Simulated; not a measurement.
# Hg²⁺ in [Xe] 4f14 5d10: an all-electron calculation

Aim: the levels, the sizes of the orbitals and the parts of the energy of the mercury ion Hg2+.

The numbers are computed with a radial shooting solver on a logarithmic mesh, Libxc functionals (Dirac Kohn-Sham, PBEsol, spin-unpolarised, spherical densities, point nucleus), except any that are marked as measured or tabulated.

**1. The atom as given**

| Quantity | Value |
| --- | --- |
| element | mercury (Z = 80) |
| charge | +2 |
| electrons | 78 |
| configuration | [Xe] 4f14 5d10 |

Outer shells as boxes (Hund's rule):

Hg²⁺
```
[Xe] core
4f [↑↓][↑↓][↑↓][↑↓][↑↓][↑↓][↑↓]
5d [↑↓][↑↓][↑↓][↑↓][↑↓]
```

**2. The calculation**

The run's settings:

```text
Z 80
configuration [Xe] 4f14 5d10
relativity Dirac
functional pbe_sol,pbe_sol
spin unpolarised
j_filling energy
nucleus point
c 137.035999084
```

Command:

```console
> python run_ks.py task.json out
```

The same process makes all the runs of this session.

Q: Predict the outcome of this run.

As calculated:

```
                        quantity                   value
                    total energy     -19655.6677 hartree
exchange-correlation share of it                  1.87 %
                            −T/E                  1.1541
          highest occupied level       5d5/2, -28.049 eV
    most extended occupied level  5d5/2, <r> = 1.46 bohr
 radius at density 0.001 e/bohr³               3.45 bohr
    maxima of the radial density                       4
         ionisation energy, NIST         34.49 (exp.) eV
```

The radial density shows 4 maxima for 5 occupied principal shells; where shells overlap, one shows as a shoulder or not at all. −T/E is 1.154: with relativity the kinetic term as defined here no longer equals −E. Minus the highest eigenvalue, 28.049 eV, is 81 % of the tabulated ionisation energy (34.49 eV); the potential of a semilocal functional falls off too fast, so its top eigenvalue is too shallow. 

**Sources of the measured values.**

NIST reports: ionisation energy of Hg²⁺ 34.49 ± 0.05 eV.

The run behind this needed 0.17 s (wall time) on one thread of Intel Xeon Platinum 8375C. The host was shared with other jobs, which can slow a run.
